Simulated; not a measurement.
# Na2HgSe2: what a guessed cell relaxes into, part 2 of 3

Aim: relax a trial structure of Na2HgSe2 and see where it ends.

DFT PBE, scalar-relativistic, plane waves, PAW. Earlier steps stand in the parts before.

### Step 3. Rough relaxation on the coarse mesh

The input, input.yaml:

```yaml
crystal:
  lattice:
    - [-2.29498936, 2.29498936, 5.75173199]
    - [2.29498936, -2.29498936, 5.75173199]
    - [2.29498936, 2.29498936, -5.75173199]
  atoms:
    - { symbol: Na, position: [0.62198496, 0.62198496, 0.0] }
    - { symbol: Na, position: [0.37801504, 0.37801504, 0.0] }
    - { symbol: Hg, position: [0.0, 0.0, 0.0] }
    - { symbol: Se, position: [0.25, 0.75, 0.5] }
    - { symbol: Se, position: [0.75, 0.25, 0.5] }
basis:
  ecutwfc: 420
kpoints:
  mp_grid: { grid: [6, 6, 6] }
hamiltonian:
  xc: pbe
scf:
  occupations: { method: gaussian, width: 0.1 }
  lower_state_search: "off"
output:
  forces: true
  stress: true
  eigenvalues: true
relax:
  adjacent_minimum: "off"
  f_tol: 0.04
  max_steps: 70
  cell: { stress_tol: 0.4 }
```

Command:

```
dft run input.yaml --threads 1 --pin off --max-ram 2560MiB --backend cpu --events-out ev --progress --plain --runs-dir out
```

Standard output:

```text
Warning: RAYON_NUM_THREADS=1 ignored (pool sized by the plan → 1); use --threads N
basis.fft_grid_basis auto: the FFT boxes are laid along the combinations [[1, 0, 1], [0, 1, 1], [0, 0, 1]] of the cell's own vectors, 4.590, 4.590 and 6.604 Å long. The dense box has 32×32×45 points. Along the cell's own vectors, as sized, it would have 45×45×45, 1.98 times as many. Of the 16 symmetry operations that the crystal satisfies within crystal.symmetry.tolerance (time reversal apart; of a slab, those that keep its plane) the dense box along the cell's own vectors carries 16, and the one as laid loses 12 of those. basis.fft_grid_basis: typed keeps the cell's own vectors: state it where this run's energies or levels are differenced outside the engine with another run's, or held beside a run that keeps those vectors.
Engine: dft, x86_64-unknown-linux-gnu
Pseudopotentials: kind: paw
Pseudopotential: Na, paw, valence charge 9, recommended cutoff 420 eV (normal), Na.paw
Pseudopotential: Hg, paw, valence charge 20, recommended cutoff 420 eV (normal), Hg.paw
Pseudopotential: Se, paw, valence charge 16, recommended cutoff 420 eV (normal), Se.paw
Functional definition: PBE
  parameter kappa = 0.804
  parameter beta = 0.06672455060314922
  exchange = pbe_x(kappa = kappa, mu = beta*pi^2/3)
  correlation = pbe_c(beta = beta)
Crystal: 5 atoms, lattice volume = 121.177 Å³
Basis set: ecut = 420 eV, 2371 PW (Γ), FFT grids on a1+a3, a2+a3, a3, exchange–correlation on 64×64×90 points (8 copies of the dense FFT grid, shifted against one another)
Bands: 42, of which v1, the nominal top of the filled ones, is band 35 counted from 1 (34 counted from 0)
Symmetry: 16 space group operations
Space group: I4/mmm (ITA 139), of the structure as read, at distance tolerance 4.9e-5 Å
k-points: 30 of 216
Non-local potential: Na, projectors of the file, l = 0: 3, l = 1: 2, l = 2: 1
Non-local potential: Hg, projectors of the file, l = 0: 3, l = 1: 2, l = 2: 2, l = 3: 1
Non-local potential: Se, projectors of the file, l = 0: 2, l = 1: 2, l = 2: 3, l = 3: 1
PAW form: soft (Blöchl's): semilocal exchange-correlation on the pseudo side does not see the compensation charge
PAW one-centre angular grid: Na, 110 points (default); XC on 64 Gauss nodes
PAW one-centre angular grid: Hg, 590 points (default); XC on 64 Gauss nodes
PAW one-centre angular grid: Se, 590 points (default); XC on 64 Gauss nodes
Initial density: superposition of atomic densities (neutral atoms: chi_scale 0, normalization atom), corrected by the library's trained network
Initial wavefunctions: pseudopotential atomic-orbital guess
Functional: x = pbe(κ = 0.804, μ = 0.2195149727645171), c = pbe(β = 0.06672455060314922)
SCF iter   1: F=—  HF=-27725.683554 eV  |F-HF|=—  |Δ(HF+E_count)|=         —  Δρ=1.67e-3  dr2=5.21e-3  ethr=1.77e-3  ⟨swp⟩=6.7  Hψ=4470  notcnv=0  defer=6
preconditioner: auto → Resta (q_TF=auto, 2.490 Å⁻¹)  ε∞=4.2  [insulator: Δε(μ)=0.253 eV  Ē_g=9.572 eV  σ=0.100 eV  W_gap=0.93  n_scr=32 (ndim 8)  ℏωp=17.2 eV  f_vac=0.068  D(μ)=0.26/eV (n_scr^D=0)  ε∞_Penn≈4.2]
SCF iter   2: F=—  HF=-27725.684428 eV  |F-HF|=—  |Δ(HF+E_count)|=   8.74e-4  Δρ=8.67e-4  dr2=1.64e-3  ethr=7.44e-6  ⟨swp⟩=2.3  Hψ=1828  notcnv=0  defer=7
SCF iter   3: F=—  HF=-27725.684387 eV  |F-HF|=—  |Δ(HF+E_count)|=   4.14e-5  Δρ=2.34e-4  dr2=1.70e-4  ethr=2.34e-6  ⟨swp⟩=2.8  Hψ=1953  notcnv=0  defer=7
SCF iter   4: F=—  HF=-27725.684370 eV  |F-HF|=—  |Δ(HF+E_count)|=   1.64e-5  Δρ=1.04e-4  dr2=1.66e-5  ethr=2.42e-7  ⟨swp⟩=2.0  Hψ=2067  notcnv=0  defer=7
SCF iter   5: F=—  HF=-27725.684238 eV  |F-HF|=—  |Δ(HF+E_count)|=   1.32e-4  Δρ=3.51e-5  dr2=1.20e-6  ethr=2.38e-8  ⟨swp⟩=2.0  Hψ=2067  notcnv=0  defer=7
SCF iter   6: F=—  HF=-27725.684239 eV  |F-HF|=—  |Δ(HF+E_count)|=   9.40e-7  Δρ=8.12e-6  dr2=1.18e-7  ethr=1.72e-9  ⟨swp⟩=2.6  Hψ=1979  notcnv=0  defer=7
SCF iter   7: F=-27725.684239 eV  HF=-27725.684239 eV  |F-HF|=2.62e-9  |Δ(HF+E_count)|=   8.62e-8  Δρ=3.04e-6  dr2=1.41e-8  ethr=1.43e-10  ⟨swp⟩=8.5  Hψ=4871  notcnv=0
SCF 1 converged in 7 iterations: F = -27725.684239 eV  dr2 = 1.41e-8
relax step   1: F+E_penalty+E_count = -27725.68423888 eV  Δ(F+E_penalty+E_count) = +0.000e0 eV  max|allowed force component| = 2.356e-1 eV/Å  Δτ_max = 0.0000 Å  P = +4.009 GPa  Ω = 121.177 Å³  (7 SCF iters, dr2 threshold 1.00e-7 eV, accepted)
Crystal: 5 atoms, lattice volume = 129.562 Å³
Basis set: ecut = 420 eV, 2533 PW (Γ), FFT grids on a1+a3, a2+a3, a3, exchange–correlation on 64×64×90 points (8 copies of the dense FFT grid, shifted against one another)
Initial density: handed on by an earlier stage of this run
Initial wavefunctions: those handed on with the density
iter 1 solved again at ethr=2.00e-5 eV; its pass at ethr=3.10e-3 eV (dr2=1.40e-2 eV) is discarded
SCF iter   1: F=—  HF=-27725.906321 eV  |F-HF|=—  |Δ(HF+E_count)|=         —  Δρ=3.20e-3  dr2=1.38e-2  ethr=2.00e-5  ⟨swp⟩=2.1  Hψ=6734  notcnv=0
preconditioner: auto → Resta (q_TF=auto, 2.462 Å⁻¹)  ε∞=4.1  [insulator: Δε(μ)=0.215 eV  Ē_g=9.377 eV  σ=0.100 eV  W_gap=0.87  n_scr=32 (ndim 8)  ℏωp=16.6 eV  f_vac=0.083  D(μ)=0.41/eV (n_scr^D=0)  ε∞_Penn≈4.1]
SCF iter   2: F=—  HF=-27725.902031 eV  |F-HF|=—  |Δ(HF+E_count)|=   4.29e-3  Δρ=1.60e-3  dr2=3.56e-3  ethr=1.97e-5  ⟨swp⟩=2.1  Hψ=1807  notcnv=0
SCF iter   3: F=—  HF=-27725.900764 eV  |F-HF|=—  |Δ(HF+E_count)|=   1.27e-3  Δρ=3.50e-4  dr2=2.44e-4  ethr=5.08e-6  ⟨swp⟩=2.1  Hψ=1843  notcnv=0
SCF iter   4: F=—  HF=-27725.900571 eV  |F-HF|=—  |Δ(HF+E_count)|=   1.93e-4  Δρ=1.35e-4  dr2=3.87e-5  ethr=3.48e-7  ⟨swp⟩=2.0  Hψ=2180  notcnv=0
SCF iter   5: F=—  HF=-27725.900561 eV  |F-HF|=—  |Δ(HF+E_count)|=   1.01e-5  Δρ=5.79e-5  dr2=5.31e-6  ethr=5.53e-8  ⟨swp⟩=2.0  Hψ=2150  notcnv=0
SCF iter   6: F=-27725.900563 eV  HF=-27725.900563 eV  |F-HF|=4.06e-7  |Δ(HF+E_count)|=   2.44e-6  Δρ=1.76e-5  dr2=4.18e-7  ethr=7.14e-10  ⟨swp⟩=4.7  Hψ=5892  notcnv=0
SCF 2 converged in 6 iterations: F = -27725.900563 eV  dr2 = 4.18e-7
relax step   2: F+E_penalty+E_count = -27725.90056350 eV  Δ(F+E_penalty+E_count) = -2.163e-1 eV  max|allowed force component| = 1.069e-1 eV/Å  Δτ_max = 0.0238 Å  P = +1.530 GPa  Ω = 129.562 Å³  energy of the carried Pulay correction = -8.410e-4 eV  (6 SCF iters, dr2 threshold 5.00e-7 eV, accepted)
Crystal: 5 atoms, lattice volume = 135.458 Å³
Basis set: ecut = 420 eV, 2645 PW (Γ), FFT grids on a1+a3, a2+a3, a3, exchange–correlation on 64×64×90 points (8 copies of the dense FFT grid, shifted against one another)
iter 1 solved again at ethr=5.65e-5 eV; its pass at ethr=3.10e-3 eV (dr2=3.95e-2 eV) is discarded
SCF iter   1: F=—  HF=-27726.027425 eV  |F-HF|=—  |Δ(HF+E_count)|=         —  Δρ=4.38e-3  dr2=3.94e-2  ethr=5.65e-5  ⟨swp⟩=2.0  Hψ=6975  notcnv=0
preconditioner: auto → Resta (q_TF=auto, 2.444 Å⁻¹)  ε∞=4.1  [insulator: Δε(μ)=0.204 eV  Ē_g=9.286 eV  σ=0.100 eV  W_gap=0.85  n_scr=32 (ndim 8)  ℏωp=16.3 eV  f_vac=0.100  D(μ)=0.49/eV (n_scr^D=0)  ε∞_Penn≈4.1]
SCF iter   2: F=—  HF=-27726.017053 eV  |F-HF|=—  |Δ(HF+E_count)|=   1.04e-2  Δρ=2.25e-3  dr2=1.12e-2  ethr=5.63e-5  ⟨swp⟩=1.8  Hψ=1292  notcnv=0
SCF iter   3: F=—  HF=-27726.013326 eV  |F-HF|=—  |Δ(HF+E_count)|=   3.73e-3  Δρ=3.56e-4  dr2=2.66e-4  ethr=1.60e-5  ⟨swp⟩=2.3  Hψ=2120  notcnv=0
SCF iter   4: F=—  HF=-27726.012986 eV  |F-HF|=—  |Δ(HF+E_count)|=   3.40e-4  Δρ=2.15e-4  dr2=9.30e-5  ethr=3.80e-7  ⟨swp⟩=2.0  Hψ=2195  notcnv=0
SCF iter   5: F=—  HF=-27726.012970 eV  |F-HF|=—  |Δ(HF+E_count)|=   1.60e-5  Δρ=6.51e-5  dr2=1.04e-5  ethr=1.33e-7  ⟨swp⟩=2.0  Hψ=1781  notcnv=0
SCF iter   6: F=—  HF=-27726.012969 eV  |F-HF|=—  |Δ(HF+E_count)|=   1.29e-6  Δρ=1.86e-5  dr2=7.51e-7  ethr=1.49e-8  ⟨swp⟩=2.0  Hψ=2216  notcnv=0
SCF iter   7: F=-27726.012969 eV  HF=-27726.012969 eV  |F-HF|=5.26e-9  |Δ(HF+E_count)|=   1.98e-7  Δρ=6.60e-6  dr2=8.50e-8  ethr=7.14e-10  ⟨swp⟩=7.3  Hψ=5803  notcnv=0
SCF 3 converged in 7 iterations: F = -27726.012969 eV  dr2 = 8.50e-8
relax step   3: F+E_penalty+E_count = -27726.01296910 eV  Δ(F+E_penalty+E_count) = -1.124e-1 eV  max|allowed force component| = 6.059e-2 eV/Å  Δτ_max = 0.0417 Å  P = +0.788 GPa  Ω = 135.458 Å³  energy of the carried Pulay correction = -1.400e-3 eV  (7 SCF iters, dr2 threshold 5.00e-7 eV, accepted)
[... from here on, the SCF cycles and remarks between the steps are left out ...]
relax step   4: F+E_penalty+E_count = -27726.06618962 eV  Δ(F+E_penalty+E_count) = -5.322e-2 eV  max|allowed force component| = 9.224e-2 eV/Å  Δτ_max = 0.0283 Å  P = +0.063 GPa  Ω = 141.225 Å³  energy of the carried Pulay correction = -1.922e-3 eV  (7 SCF iters, dr2 threshold 5.00e-7 eV, accepted)
relax step   5: F+E_penalty+E_count = -27726.07536030 eV  Δ(F+E_penalty+E_count) = -9.171e-3 eV  max|allowed force component| = 4.177e-3 eV/Å  Δτ_max = 0.0384 Å  P = +0.004 GPa  Ω = 143.724 Å³  energy of the carried Pulay correction = -2.141e-3 eV  (7 SCF iters, dr2 threshold 5.00e-7 eV, accepted)
relax step   6: F+E_penalty+E_count = -27726.09288558 eV  Δ(F+E_penalty+E_count) = -1.753e-2 eV  max|allowed force component| = 3.593e-3 eV/Å  Δτ_max = 0.0000 Å  P = +0.250 GPa  Ω = 143.724 Å³  stress off target by 6.50e-1 GPa  SCF on the basis re-selected at this cell (its energy is not comparable with the rows above)  (7 SCF iters)
relax step   7: F+E_penalty+E_count = -27726.10188160 eV  Δ(F+E_penalty+E_count) = -8.996e-3 eV  max|allowed force component| = 1.181e-2 eV/Å  Δτ_max = 0.0172 Å  P = +0.104 GPa  Ω = 146.154 Å³  energy of the carried Pulay correction = -1.944e-4 eV  (6 SCF iters, dr2 threshold 5.00e-7 eV, accepted)
relax step   8: F+E_penalty+E_count = -27726.11609331 eV  Δ(F+E_penalty+E_count) = -1.421e-2 eV  max|allowed force component| = 5.783e-2 eV/Å  Δτ_max = 0.0175 Å  P = -0.188 GPa  Ω = 149.641 Å³  energy of the carried Pulay correction = -4.894e-4 eV  (7 SCF iters, dr2 threshold 4.58e-7 eV, accepted)
relax step   9: F+E_penalty+E_count = -27726.16125691 eV  Δ(F+E_penalty+E_count) = -4.516e-2 eV  max|allowed force component| = 1.036e-1 eV/Å  Δτ_max = 0.0195 Å  P = -0.543 GPa  Ω = 149.736 Å³  energy of the carried Pulay correction = -4.684e-4 eV  (8 SCF iters, dr2 threshold 4.89e-7 eV, accepted)
relax step  10: F+E_penalty+E_count = -27726.23105170 eV  Δ(F+E_penalty+E_count) = -6.979e-2 eV  max|allowed force component| = 5.739e-2 eV/Å  Δτ_max = 0.0385 Å  P = -0.674 GPa  Ω = 147.056 Å³  energy of the carried Pulay correction = -1.861e-4 eV  (8 SCF iters, dr2 threshold 5.00e-7 eV, accepted)
relax step  11: F+E_penalty+E_count = -27726.31422391 eV  Δ(F+E_penalty+E_count) = -8.317e-2 eV  max|allowed force component| = 1.247e-1 eV/Å  Δτ_max = 0.0978 Å  P = +0.007 GPa  Ω = 135.137 Å³  energy of the carried Pulay correction = +7.481e-4 eV  (9 SCF iters, dr2 threshold 5.00e-7 eV, accepted)
relax step  12: F+E_penalty+E_count = -27726.13737351 eV  Δ(F+E_penalty+E_count) = +1.769e-1 eV  max|allowed force component| = 5.370e-1 eV/Å  Δτ_max = 0.1919 Å  P = +1.141 GPa  Ω = 124.717 Å³  energy of the carried Pulay correction = +1.327e-3 eV  (8 SCF iters, dr2 threshold 5.00e-7 eV, rejected (line search))
relax step  13: F+E_penalty+E_count = -27726.31999557 eV  Δ(F+E_penalty+E_count) = -5.772e-3 eV  max|allowed force component| = 2.201e-2 eV/Å  Δτ_max = 0.0231 Å  P = -0.416 GPa  Ω = 135.722 Å³  energy of the carried Pulay correction = +7.248e-4 eV  (10 SCF iters, accepted)
relax step  14: F+E_penalty+E_count = -27726.32339146 eV  Δ(F+E_penalty+E_count) = -3.396e-3 eV  max|allowed force component| = 8.384e-2 eV/Å  Δτ_max = 0.0444 Å  P = -0.079 GPa  Ω = 132.275 Å³  energy of the carried Pulay correction = +9.235e-4 eV  (7 SCF iters, dr2 threshold 5.00e-7 eV, accepted)
relax step  15: F+E_penalty+E_count = -27726.32537736 eV  Δ(F+E_penalty+E_count) = -1.986e-3 eV  max|allowed force component| = 1.413e-2 eV/Å  Δτ_max = 0.0231 Å  P = +0.006 GPa  Ω = 132.774 Å³  energy of the carried Pulay correction = +8.958e-4 eV  (7 SCF iters, dr2 threshold 4.39e-7 eV, accepted)
relax step  16: F+E_penalty+E_count = -27726.32542263 eV  Δ(F+E_penalty+E_count) = -4.527e-5 eV  max|allowed force component| = 1.182e-3 eV/Å  Δτ_max = 0.0012 Å  P = +0.023 GPa  Ω = 132.698 Å³  energy of the carried Pulay correction = +9.028e-4 eV  (6 SCF iters, accepted)
Basis set: ecut = 420 eV, 2583 PW (Γ), FFT grids on a1+a3, a2+a3, a3, exchange–correlation on 60×60×120 points (8 copies of the dense FFT grid, shifted against one another)
iter 1 solved again at ethr=1.19e-7 eV; its pass at ethr=3.10e-3 eV (dr2=8.35e-5 eV) is discarded
SCF iter   1: F=—  HF=-27726.316452 eV  |F-HF|=—  |Δ(HF+E_count)|=         —  Δρ=9.59e-4  dr2=6.44e-5  ethr=1.19e-7  ⟨swp⟩=3.0  Hψ=7506  notcnv=0
preconditioner: auto → LDOS  [insulator: Δε(μ)=0.110 eV  Ē_g=9.508 eV  σ=0.100 eV  W_gap=0.56  n_scr=34 (ndim 8)  ℏωp=16.4 eV  f_vac=0.054  D(μ)=1.61/eV (n_scr^D=2)  ε∞_Penn≈4.0  β→1.0]
SCF iter   2: F=—  HF=-27726.333222 eV  |F-HF|=—  |Δ(HF+E_count)|=   1.68e-2  Δρ=1.82e-4  dr2=4.26e-5  ethr=9.19e-8  ⟨swp⟩=2.0  Hψ=2320  notcnv=0
SCF iter   3: F=—  HF=-27726.333142 eV  |F-HF|=—  |Δ(HF+E_count)|=   7.97e-5  Δρ=7.27e-5  dr2=2.73e-6  ethr=6.08e-8  ⟨swp⟩=2.0  Hψ=2305  notcnv=0
SCF iter   4: F=—  HF=-27726.333196 eV  |F-HF|=—  |Δ(HF+E_count)|=   5.43e-5  Δρ=1.66e-5  dr2=2.66e-7  ethr=3.91e-9  ⟨swp⟩=2.0  Hψ=2307  notcnv=0
SCF iter   5: F=—  HF=-27726.333198 eV  |F-HF|=—  |Δ(HF+E_count)|=   1.71e-6  Δρ=3.90e-6  dr2=2.45e-8  ethr=3.80e-10  ⟨swp⟩=2.0  Hψ=2271  notcnv=0
SCF iter   6: F=—  HF=-27726.333198 eV  |F-HF|=—  |Δ(HF+E_count)|=   5.13e-8  Δρ=1.58e-6  dr2=7.03e-9  ethr=3.49e-11  ⟨swp⟩=2.0  Hψ=2131  notcnv=0
SCF iter   7: F=-27726.333198 eV  HF=-27726.333198 eV  |F-HF|=5.09e-11  |Δ(HF+E_count)|=   5.30e-9  Δρ=6.04e-7  dr2=7.94e-10  ethr=4.57e-12  ⟨swp⟩=4.1  Hψ=3819  notcnv=0
SCF 17 converged in 7 iterations: F = -27726.333198 eV  dr2 = 7.94e-10
relax step  17: F+E_penalty+E_count = -27726.33319797 eV  Δ(F+E_penalty+E_count) = -7.775e-3 eV  max|allowed force component| = 1.409e-3 eV/Å  Δτ_max = 0.0000 Å  P = +0.174 GPa  Ω = 132.698 Å³  stress off target by 3.71e-1 GPa  SCF on the basis re-selected at this cell (its energy is not comparable with the rows above)  (7 SCF iters)
basis re-selected at this cell: Δ(F+E_penalty+E_count) = -7.775e-3 eV, ΔP = +0.151 GPa vs the last step (what re-selecting the basis moved, of the pressure what is left beyond the Pulay correction that the steps carried, after the strain that the cell walked since its last selection, with what the two solves' SCF thresholds leave and, on support functions, any second-order correction that the steps lacked; it is no measure of the basis error at this ecutwfc). The dense FFT grid was sized anew with the basis: this SCF ran on 30×30×60 points, the steps before it on 32×32×54, so part of this shift can come from that change (see relax.cell in the input reference). This SCF's stress stands 3.71e-1 GPa from its target on what of the cell is left free (relax.cell.stress_tol is 4.00e-1 GPa) and its largest allowed force component is 1.41e-3 eV/Å (relax.f_tol is 4.00e-2 eV/Å): within both
SCF converged after 7 iterations
Free energy (F): -27726.333198 eV
Harris-Foulkes:  -27726.333198 eV  (|F-HF|=5.09e-11)
Internal energy: -27726.325044 eV  (E = F + TS)
E sigma→0 (E₀):  -27726.329121 eV
Entropy (-TS):   -0.008154 eV (-1.631 meV/atom)
Fermi energy:    6.966526 eV
--- Per-component energies (eV) ---
  E_band       = -1748.231082
  E_kinetic    = 1081.865915
  E_local      = -11065.490779  (includes V_loc(G=0)·N_el)
  E_nonlocal   = -887.394199
  E_hartree    = 4884.305628
  E_xc         = -506.480238
  E_vxc        = -558.176449  (∫ρ·V_xc dr)
  E_paw        = -14295.096761  (= ΣΔE_a)
  E_vpaw       = -87.646788  (= ΣTr[D̂ρ^β])
  E_aug_tail   = -0.000322  (compensation charges beyond the density's cutoff)
  E_ewald      = -6938.034289
  E_smearing   = -0.008154  (= −TS)
  E_closure    = 0.000000  (closes the sum)
  Σ components = -27726.333198   (vs F -27726.333198, Δ=0.00e0)
--- Forces (eV/Å), atoms counted from 1 ---
  atom   1  Na    -0.00000000    -0.00000000    -0.00140860
  atom   2  Na     0.00000000     0.00000000     0.00140860
  atom   3  Hg    -0.00000000    -0.00000000    -0.00000000
  atom   4  Se     0.00000000     0.00000000     0.00000000
  atom   5  Se    -0.00000000     0.00000000    -0.00000000
  max |Σ_I F_I| component: 2.71e-19 eV/Å
--- Stress (GPa, compression-positive) ---
        0.075159       0.000000      -0.000000
        0.000000       0.075159       0.000000
       -0.000000       0.000000       0.371233
  P = ⅓ Tr σ = 0.1739 GPa (1.739 kbar)
--- Band table (eV; the first three rows and the last of 30) ---
  k-point 0: bands = ["-108.3572", "-56.8081", "-56.7918", "-56.7918", "-45.5897", "-45.5892", "-41.0941", "-41.0877", "-41.0781", "-41.0662", "-40.9302", "-40.9302", "-40.9257", "-40.9257", "-40.8795", "-40.8695", "-17.5231", "-17.5088", "-17.5088", "-17.5078", "-17.5078", "-17.5054", "-7.5614", "-3.8215", "-0.3667", "-0.3010", "-0.1809", "-0.1809", "-0.1357", "1.3620", "2.4912", "2.9433", "2.9433", "6.4121", "8.2947", "8.7661", "8.7661", "10.7837", "10.9276", "10.9276", "10.9377", "12.5205"]
  k-point 1: bands = ["-108.3572", "-56.8081", "-56.7919", "-56.7919", "-45.5896", "-45.5891", "-41.0906", "-41.0864", "-41.0793", "-41.0697", "-40.9303", "-40.9290", "-40.9269", "-40.9256", "-40.8782", "-40.8707", "-17.5218", "-17.5110", "-17.5107", "-17.5098", "-17.5096", "-17.5052", "-7.2063", "-4.4411", "-0.2845", "-0.2428", "-0.2142", "-0.2026", "-0.1827", "1.7721", "2.3789", "2.9051", "4.4228", "5.8175", "6.1041", "8.7115", "8.8806", "9.0345", "9.7405", "11.5724", "12.2130", "13.2877"]
  k-point 2: bands = ["-108.3572", "-56.8081", "-56.7921", "-56.7921", "-45.5894", "-45.5889", "-41.0839", "-41.0839", "-41.0815", "-41.0769", "-40.9305", "-40.9294", "-40.9266", "-40.9254", "-40.8755", "-40.8730", "-17.5194", "-17.5150", "-17.5143", "-17.5138", "-17.5130", "-17.5046", "-6.3071", "-5.3311", "-0.3004", "-0.2612", "-0.2476", "-0.1598", "-0.1000", "1.5308", "2.5955", "3.0366", "3.9460", "4.9360", "7.4979", "7.6674", "8.2034", "9.4410", "9.6611", "11.4893", "12.2904", "12.3852"]
  k-point 29: bands = ["-108.3572", "-56.8081", "-56.7918", "-56.7918", "-45.5897", "-45.5892", "-41.0941", "-41.0877", "-41.0781", "-41.0662", "-40.9302", "-40.9302", "-40.9257", "-40.9257", "-40.8795", "-40.8695", "-17.5194", "-17.5092", "-17.5092", "-17.5091", "-17.5075", "-17.5075", "-7.5599", "-3.8218", "-0.3654", "-0.3029", "-0.1802", "-0.1802", "-0.1356", "1.0119", "2.9397", "2.9397", "3.3106", "6.4093", "6.7445", "8.7669", "8.7669", "10.6789", "11.1060", "11.1060", "12.5904", "13.5839"]
--- Relaxed structure (15 steps of the walk, 14 accepted, 2 SCFs on fresh bases) ---
  F+E_penalty+E_count = -27726.33319797 eV   max|allowed force component| = 1.409e-3 eV/Å   (the final SCF, on the basis selected at the relaxed cell)
  cell:  # Å, volume = 132.6984 Å³
    - [-2.051086683775223, 2.051086683775223, 7.885654945055943]
    - [2.051086683775223, -2.051086683775223, 7.885654945055943]
    - [2.051086683775223, 2.051086683775223, -7.885654945055943]
  atoms:
    - { symbol: Na, position: [0.6148442585265173, 0.6148442585265173, -3.0269190016476924e-33] }
    - { symbol: Na, position: [0.3851557414734827, 0.3851557414734827, -1.7572494282311844e-33] }
    - { symbol: Hg, position: [1.2064007704064202e-19, 1.2064007704063951e-19, -1.5736167413918152e-33] }
    - { symbol: Se, position: [0.25000000000000006, 0.75, 0.5] }
    - { symbol: Se, position: [0.75, 0.25000000000000006, 0.5] }
```

Run time: 2.3 min. Hardware: 1 thread of Intel Xeon at 2.60GHz (Ice Lake), shared host; peak memory 0.56 GiB.

Step by step:

| step | energy from step 1 (eV/cell) | largest force component (eV/Å) | pressure (GPa) | volume (Å³) |
| --- | --- | --- | --- | --- |
| 1 | 0.0000 | 0.2356 | 4.01 | 121.18 |
| 2 | -0.2163 | 0.1069 | 1.53 | 129.56 |
| 3 | -0.3287 | 0.0606 | 0.79 | 135.46 |
| 4 | -0.3820 | 0.0922 | 0.06 | 141.23 |
| 5 | -0.3911 | 0.0042 | 0.00 | 143.72 |
| 6 | -0.4086 | 0.0036 | 0.25 | 143.72 |
| 7 | -0.4176 | 0.0118 | 0.10 | 146.15 |
| 8 | -0.4319 | 0.0578 | -0.19 | 149.64 |
| 9 | -0.4770 | 0.1036 | -0.54 | 149.74 |
| 10 | -0.5468 | 0.0574 | -0.67 | 147.06 |
| 11 | -0.6300 | 0.1247 | 0.01 | 135.14 |
| 12 | -0.4531 | 0.5370 | 1.14 | 124.72 |
| 13 | -0.6358 | 0.0220 | -0.42 | 135.72 |
| 14 | -0.6392 | 0.0838 | -0.08 | 132.27 |
| 15 | -0.6411 | 0.0141 | 0.01 | 132.77 |
| 16 | -0.6412 | 0.0012 | 0.02 | 132.70 |
| 17 | -0.6490 | 0.0014 | 0.17 | 132.70 |

Step 1 is the start. Steps 6, 17 each repeat the geometry before them on a plane-wave basis chosen anew, so the energy can jump there without any move. Step 12 was tried and not accepted.

Lengths and angles in the start's conventional setting:

|  | before | after | change |
| --- | --- | --- | --- |
| a (Å) | 4.590 | 4.102 | -10.6 % |
| b (Å) | 4.590 | 4.102 | -10.6 % |
| c (Å) | 11.503 | 15.771 | +37.1 % |
| volume (Å³/atom) | 24.24 | 26.54 | +9.5 % |
| shortest distance (Å) | 2.727 | 2.901 | +6.4 % |
| space group (0.01 Å) | I4/mmm | I4/mmm | same |

The run keeps the 16 symmetry operations of the start, so it could not have lowered the symmetry.

[end of part 2 of 3]
